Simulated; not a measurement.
# CH8BNO3: reading failed and doubtful runs

3 inputs were typed for CH8BNO3. Each is run as it stands; the log then has to tell whether the result can be used.

Program: an electronic-structure code, Gaussian basis. Level of theory: the settings change from run to run. These are calculated values, not measurements.

## 1. The molecule

The geometry comes from an earlier relaxation with PBE0-D4 in a triple-zeta def2 set; it is a stationary point, not always the lowest conformer.

SMILES `C[NH2+][B-](O)(O)O`, 14 atoms, charge 0, spin multiplicity 1.

Atoms are counted from 1 here; the program's logs count them from 0.

Bond lengths: C1–N2 1.465 Å, C1–H7 1.091 Å, C1–H8 1.089 Å, C1–H9 1.089 Å, N2–B3 1.701 Å, N2–H10 1.015 Å, N2–H11 1.015 Å, B3–O4 1.432 Å, B3–O5 1.434 Å, B3–O6 1.432 Å, O4–H12 0.958 Å, O5–H13 0.958 Å, O6–H14 0.958 Å. Angles: N2–C1–H7 112.0°, N2–C1–H8 108.1°, N2–C1–H9 108.1°, H7–C1–H8 110.1°, H7–C1–H9 109.8°, H8–C1–H9 108.7°, C1–N2–B3 114.7°, C1–N2–H10 111.1°, C1–N2–H11 111.3°, B3–N2–H10 106.0°, B3–N2–H11 106.3°, H10–N2–H11 107.0°, N2–B3–O4 103.7°, N2–B3–O5 102.1°, N2–B3–O6 104.4°, O4–B3–O5 114.9°, O4–B3–O6 114.7°, O5–B3–O6 114.7° and more.

Geometry (Å):

```xyz
14
charge 0, multiplicity 1
C    -0.0523   -1.5350    0.8595
N     0.7452   -0.5537    0.1206
B    -0.1224    0.8084   -0.4148
O    -0.4929    1.4717    0.7985
O     0.8566    1.4967   -1.2051
O    -1.2180    0.2642   -1.1590
H     0.5427   -2.3967    1.1675
H    -0.8720   -1.8557    0.2192
H    -0.4667   -1.0413    1.7370
H     1.5039   -0.1947    0.6919
H     1.1650   -0.9663   -0.7064
H    -1.4466    1.5498    0.8372
H     0.9924    2.3743   -0.8463
H    -1.1478    0.5491   -2.0708
```

## 2. Input 1

in.yaml reads:

```yaml
crystal:
  periodic: [false, false, false]
  atoms:
    - {symbol: C, position_ang: [-0.037874, -1.513828, 0.818514]}
    - {symbol: N, position_ang: [0.731211, -0.586356, 0.186629]}
    - {symbol: B, position_ang: [-0.089301, 0.772924, -0.443083]}
    - {symbol: O, position_ang: [-0.464338, 1.416666, 0.822198]}
    - {symbol: O, position_ang: [0.851980, 1.482318, -1.175860]}
    - {symbol: O, position_ang: [-1.222051, 0.222197, -1.134679]}
    - {symbol: H, position_ang: [0.597497, -2.431722, 1.136876]}
    - {symbol: H, position_ang: [-0.849557, -1.885645, 0.211111]}
    - {symbol: H, position_ang: [-0.466712, -1.059357, 1.675435]}
    - {symbol: H, position_ang: [1.511043, -0.161707, 0.737664]}
    - {symbol: Xx, position_ang: [1.169220, -0.971437, -0.727955]}
    - {symbol: H, position_ang: [-1.419180, 1.539447, 0.896344]}
    - {symbol: H, position_ang: [0.979245, 2.361948, -0.871540]}
    - {symbol: H, position_ang: [-1.141777, 0.539319, -2.001237]}
basis:
  gaussian: {orbitals: ANO-RCC-VTZP, point_charges: [{charge: -1.00, position_ang: [5.726, -0.573, -0.329]}]}
hamiltonian: {xc: {name: revPBE0}, dispersion: d3bjatm}
```

Launch:

```bash
> dft run in.yaml --threads 4 --pin off --events-out ev --progress --plain --max-ram 11315MiB
```

Standard output:

```text
Error: YAML parse error: error: line 14 column 16: `Xx` is not an element symbol (H … Og, case-exact)
  --> <input>:14:16
   |
12 |     - {symbol: H, position_ang: [-0.466712, -1.059357, 1.675435]}
13 |     - {symbol: H, position_ang: [1.511043, -0.161707, 0.737664]}
14 |     - {symbol: Xx, position_ang: [1.169220, -0.971437, -0.727955]}
   |                ^ `Xx` is not an element symbol (H … Og, case-exact)
15 |     - {symbol: H, position_ang: [-1.419180, 1.539447, 0.896344]}
16 |     - {symbol: H, position_ang: [0.979245, 2.361948, -0.871540]}
   |
```

Run time: 0.05 s. Hardware: 4 threads of Arm Neoverse V2, shared host.

What is wrong: Refused before any calculation. An element symbol is wrong. Its coordinates are also moved off the relaxed structure (shortest distance 0.93 Å, against 0.96 Å), and have to be restored too. Cure: correct the symbol, and remove the point charge.

## 3. Input 2

in.yaml reads:

```yaml
crystal:
  periodic: [false, false, false]
  atoms:
    - {symbol: C, position_ang: [-0.052258, -1.535021, 0.859495]}
    - {symbol: N, position_ang: [0.745182, -0.553672, 0.120605]}
    - {symbol: B, position_ang: [-0.122408, 0.808413, -0.414806]}
    - {symbol: O, position_ang: [-0.492860, 1.471689, 0.798517]}
    - {symbol: O, position_ang: [0.856589, 1.496653, -1.205136]}
    - {symbol: O, position_ang: [-1.217981, 0.264229, -1.158961]}
    - {symbol: H, position_ang: [0.542717, -2.396673, 1.167494]}
    - {symbol: H, position_ang: [-0.872020, -1.855722, 0.219191]}
    - {symbol: H, position_ang: [-0.466747, -1.041318, 1.736968]}
    - {symbol: H, position_ang: [1.503883, -0.194736, 0.691852]}
    - {symbol: H, position_ang: [1.165011, -0.966328, -0.706443]}
    - {symbol: H, position_ang: [-1.446597, 1.549778, 0.837201]}
    - {symbol: H, position_ang: [0.992375, 2.374299, -0.846288]}
    - {symbol: H, position_ang: [-1.147789, 0.549110, -2.070789]}
basis:
  gaussian: {orbitals: cc-pVTZ-PP}
hamiltonian: {xc: {name: HF}}
accuracy: high
```

The command is unchanged.

Standard output:

```text
Functional definition: HF
  name "HF"
  cite "Fock, Z. Phys. 61, 126 (1930) doi:10.1007/BF01340294"
  parent pbe
  exchange = exact_x
  correlation = 0
Error: <dir> the basis set cc-pVTZ-PP has no functions for C
```

Run time: 0.05 s. Hardware: 4 threads of Arm Neoverse V2, shared host.

Diagnosis: The program refused the input. The basis set is misnamed or doesn't suit the job. Cure: name an orbital basis set that the library holds for every element here.

## 4. Input 3

in.yaml reads:

```yaml
crystal:
  periodic: [true, true, true]
  atoms:
    - {symbol: C, position_ang: [-0.052258, -1.535021, 0.859495]}
    - {symbol: N, position_ang: [0.745182, -0.553672, 0.120605]}
    - {symbol: B, position_ang: [-0.122408, 0.808413, -0.414806]}
    - {symbol: O, position_ang: [-0.492860, 1.471689, 0.798517]}
    - {symbol: O, position_ang: [0.856589, 1.496653, -1.205136]}
    - {symbol: O, position_ang: [-1.217981, 0.264229, -1.158961]}
    - {symbol: H, position_ang: [0.542717, -2.396673, 1.167494]}
    - {symbol: H, position_ang: [-0.872020, -1.855722, 0.219191]}
    - {symbol: H, position_ang: [-0.466747, -1.041318, 1.736968]}
    - {symbol: H, position_ang: [1.503883, -0.194736, 0.691852]}
    - {symbol: H, position_ang: [1.165011, -0.966328, -0.706443]}
    - {symbol: H, position_ang: [-1.446597, 1.549778, 0.837201]}
    - {symbol: H, position_ang: [0.992375, 2.374299, -0.846288]}
    - {symbol: H, position_ang: [-1.147789, 0.549110, -2.070789]}
basis:
  gaussian: {orbitals: def2-SVPD, point_charges: [{charge: 2.00, position_ang: [4.113, 0.608, 0.562]}]}
total_charge: 1
magnetization: {spin_polarized: true, initial_magnetization: 1}
hamiltonian: {xc: {name: PBEsol}, dispersion: d3bjatm}
scf: {lower_state_search: light}
output: {forces: true}
```

Same command.

Standard output:

```text
Error: YAML parse error: error: line 2 column 3: crystal: missing field `lattice` (a structure is typed as `lattice` and `atoms`, a molecule's as `atoms` in Å alone, or read from a run's directory, `checkpoint`)
 --> <input>:2:3
  |
1 | crystal:
2 |   periodic: [true, true, true]
  |   ^ crystal: missing field `lattice` (a structure is typed as `lattice` and `atoms`, a molecule's as `atoms` in Å alone, or read from a run's directory, `checkpoint`)
3 |   atoms:
4 |     - {symbol: C, position_ang: [-0.052258, -1.535021, 0.859495]}
  |
```

Wall time 0.05 s (4 threads of Arm Neoverse V2, shared host).

Diagnosis: The program refused the input. The molecule is marked periodic without a cell. It also asks for charge 1 and multiplicity 2, another species or state than the molecule above. To mend it, set periodic to false, or give a lattice, and remove the point charge, and set charge and spin to those of the species named.

## 5. Summary

```
input                 level    ended                                              cause    time
    1  revPBE0/ANO-RCC-VTZP  refused                         an element symbol is wrong  0.05 s
    2         HF/cc-pVTZ-PP  refused  the basis set is misnamed or doesn't suit the job  0.05 s
    3      PBEsol/def2-SVPD  refused     the molecule is marked periodic without a cell  0.05 s
```

**Reading.** 3 refused. A refusal costs next to no computing time.
